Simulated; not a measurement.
Molecular dynamics of Sr$_{4}$Ti$_{4}$PH$_{3}$O$_{12}$

Input:

```yaml
crystal:
  lattice:
    - [5.533395, 0.0, 0.0]
    - [0.0, 7.825403, 0.0]
    - [0.0, 0.0, 17.150046]
  atoms:
    - { symbol: Sr, position: [0.0, 0.0, 0.0583089] }
    - { symbol: Ti, position: [0.5, 0.25, 0.0583089] }
    - { symbol: O, position: [0.25, 0.25, 0.1389704] }
    - { symbol: O, position: [0.5, 0.0, 0.0583089] }
    - { symbol: O, position: [0.75, 0.25, 0.1389704] }
    - { symbol: Sr, position: [0.5, 0.0, 0.2196319] }
    - { symbol: Ti, position: [1.0, 0.25, 0.2196319] }
    - { symbol: O, position: [0.75, 0.25, 0.3002934] }
    - { symbol: O, position: [1.0, 0.0, 0.2196319] }
    - { symbol: O, position: [0.25, 0.25, 0.3002934] }
    - { symbol: Sr, position: [0.0, 0.5, 0.0583089] }
    - { symbol: Ti, position: [0.5, 0.75, 0.0583089] }
    - { symbol: O, position: [0.25, 0.75, 0.1389704] }
    - { symbol: O, position: [0.5, 0.5, 0.0583089] }
    - { symbol: O, position: [0.75, 0.75, 0.1389704] }
    - { symbol: Sr, position: [0.5, 0.5, 0.2196319] }
    - { symbol: Ti, position: [1.0, 0.75, 0.2196319] }
    - { symbol: O, position: [0.75, 0.75, 0.3002934] }
    - { symbol: O, position: [1.0, 0.5, 0.2196319] }
    - { symbol: O, position: [0.25, 0.75, 0.3002934] }
    - { symbol: P, position: [0.0801681, 0.4195952, 0.4904903] }
    - { symbol: H, position: [-0.1372754, 0.5159643, 0.5029101] }
    - { symbol: H, position: [0.0708656, 0.2382581, 0.5029101] }
    - { symbol: H, position: [0.306914, 0.5045631, 0.5029101] }
basis:
  ecutwfc: 420.0
kpoints:
  mp_grid: { grid: [2, 1, 1] }
hamiltonian:
  xc: pbesol
  pseudopotentials: { kind: paw, paw: { folder: soft_1 } }
scf:
  occupations: { method: fermi_dirac, width: 0.02 }
  lower_state_search: "off"
  max_iter: 52
md:
  timestep: 3.0
  n_steps: 150
  ensemble: nve
  initial_velocities: zero
  seed: 271385
  initial_site_velocities:
    - { site: 20, velocity: [0.01822, 0.0, -0.05006] }
    - { site: 21, velocity: [0.01822, 0.0, -0.05006] }
    - { site: 22, velocity: [0.01822, 0.0, -0.05006] }
    - { site: 23, velocity: [0.01822, 0.0, -0.05006] }
  constraints: [{ sites: [0, 1, 3, 10, 11, 13] }]
```

Command:

```bash
$ dft run input.yaml --threads 1 --pin off --max-ram 3072MiB --backend cpu --events-out ev --progress --plain --runs-dir out
```

It starts from an unrelaxed structure (largest force component 6.99 eV/Å).

Output, in part (step lines):

```
md step     0: t =     0.00 fs  T =  2149.0 K  F+E_penalty+E_count = -31394.55027203 eV  E_kin = 4.999967 eV  conserved = -31389.55030496 eV  (38 SCF iters)
md step     1: t =     3.00 fs  T =  2359.5 K  F+E_penalty+E_count = -31395.05970383 eV  E_kin = 5.489691 eV  conserved = -31389.57001322 eV  (15 SCF iters)
md step     2: t =     6.00 fs  T =  2895.6 K  F+E_penalty+E_count = -31396.29067578 eV  E_kin = 6.737150 eV  conserved = -31389.55352590 eV  (17 SCF iters)
md step     3: t =     9.00 fs  T =  3732.7 K  F+E_penalty+E_count = -31398.29070889 eV  E_kin = 8.684875 eV  conserved = -31389.60583413 eV  (17 SCF iters)
md step     4: t =    12.00 fs  T =  4640.7 K  F+E_penalty+E_count = -31400.45422768 eV  E_kin = 10.797373 eV  conserved = -31389.65685434 eV  (16 SCF iters)
md step     5: t =    15.00 fs  T =  5279.0 K  F+E_penalty+E_count = -31402.04937992 eV  E_kin = 12.282430 eV  conserved = -31389.76694966 eV  (19 SCF iters)
md step     6: t =    18.00 fs  T =  5269.0 K  F+E_penalty+E_count = -31402.00829751 eV  E_kin = 12.259234 eV  conserved = -31389.74906400 eV  (19 SCF iters)
md step     7: t =    21.00 fs  T =  4772.4 K  F+E_penalty+E_count = -31400.70504636 eV  E_kin = 11.103854 eV  conserved = -31389.60119206 eV  (21 SCF iters)
[... lines left out ...]
md step   110: t =   330.00 fs  T = 63160275.7 K  F+E_penalty+E_count = -31312.14251806 eV  E_kin = 146953.749017 eV  conserved = 115641.60649884 eV  (39 SCF iters)
md step   111: t =   333.00 fs  T = 63197778.5 K  F+E_penalty+E_count = -31236.14385941 eV  E_kin = 147041.006164 eV  conserved = 115804.86230449 eV  (45 SCF iters)
```

The steps, from the saved trajectory:

| time (fs) | T (K) | potential energy less start (eV) | conserved less start (meV/atom) |
| --- | --- | --- | --- |
| 0 | 2149 | 0.000 | 0.00 |
| 9 | 3733 | -3.740 | -2.31 |
| 18 | 5269 | -7.458 | -8.28 |
| 27 | 4952 | -6.645 | -5.12 |
| 36 | 3922 | -4.227 | -4.22 |
| 45 | 2960 | -1.918 | -1.32 |
| 54 | 4824 | -6.487 | -10.91 |
| 63 | 2819 | -1.526 | 1.39 |
| 72 | 4366 | -5.438 | -11.66 |
| 81 | 2891 | -1.376 | 14.64 |
| 90 | 3481 | -3.140 | -1.70 |
| 99 | 22978 | 5.620 | 2253.48 |
| 108 | 69977 | 3.443 | 6719.08 |
| 117 | 62284 | 5.515 | 6059.61 |
| 126 | 72501 | 10.240 | 7246.88 |
| 135 | 71505 | 6.110 | 6978.29 |
| 144 | 84681 | 19.194 | 8800.78 |
| 153 | 172684 | 4.637 | 16725.69 |
| 162 | 181187 | 2.181 | 17447.70 |
| 171 | 170858 | 8.166 | 16695.76 |
| 180 | 163268 | 10.227 | 16045.83 |
| 189 | 489300 | 6.966 | 47517.12 |
| 198 | 506378 | 5.789 | 49123.69 |
| 207 | 217728 | 6.488 | 21169.66 |
| 216 | 229326 | 6.903 | 22311.27 |
| 225 | 1351470 | 102.194 | 135068.07 |
| 234 | 4406915 | 20.023 | 427854.32 |
| 243 | 4402255 | 38.145 | 428157.65 |
| 252 | 4456218 | 30.130 | 433055.10 |
| 261 | 23931153 | 33.091 | 2321176.09 |
| 270 | 24056825 | 47.395 | 2333955.38 |
| 279 | 23979471 | 88.107 | 2328152.57 |
| 288 | 24445066 | 38.950 | 2371241.47 |
| 297 | 63023828 | 48.215 | 6111645.60 |
| 306 | 63439974 | 37.636 | 6151548.07 |
| 315 | 63087499 | 70.051 | 6118727.96 |
| 324 | 63199237 | 39.453 | 6128285.48 |
| 333 | 63197779 | 158.406 | 6133100.53 |

The calculation hadn't finished when its time ran out. The conserved energy changed by up to 6.2e+06 meV per atom, so the integration failed: the time step of 3 fs is too long for the fastest motions that this run met, and the later frames carry no physical meaning.

Mean squared displacements from the first frame to the last: Sr 115.60 Å², Ti 11.29 Å², O 22.60 Å², P 14.40 Å², H 4684148.76 Å².

Last frame:

```xyz
24
Lattice="5.5334 0.0000 0.0000 0.0000 7.8254 0.0000 0.0000 0.0000 17.1500" Properties=species:S:1:pos:R:3
Sr 0.000 0.000 1.000
Ti 2.767 1.956 1.000
O 0.527 1.644 2.219
O 2.767 0.000 1.000
O -0.647 -3.947 -0.994
Sr -3.798 13.962 -10.997
Ti 0.931 -1.498 5.516
O -0.671 -1.673 8.262
O 5.173 0.597 7.111
O -1.014 3.696 9.595
Sr 0.000 3.913 1.000
Ti 2.767 5.869 1.000
O 1.306 5.681 1.908
O 2.767 3.913 1.000
O 4.196 5.243 3.261
Sr 0.976 2.441 4.781
Ti 2.829 4.821 4.539
O 1.010 -0.544 6.116
O 3.851 1.190 2.628
O -3.037 1.589 8.620
P 0.577 -0.482 8.860
H 1797.760 -852.307 3164.335
H 178.041 131.075 287.085
H -7.687 -0.804 14.551
```

The run took 63 min on 1 thread of Arm Neoverse V1, on a shared host, peak memory 1 GiB.
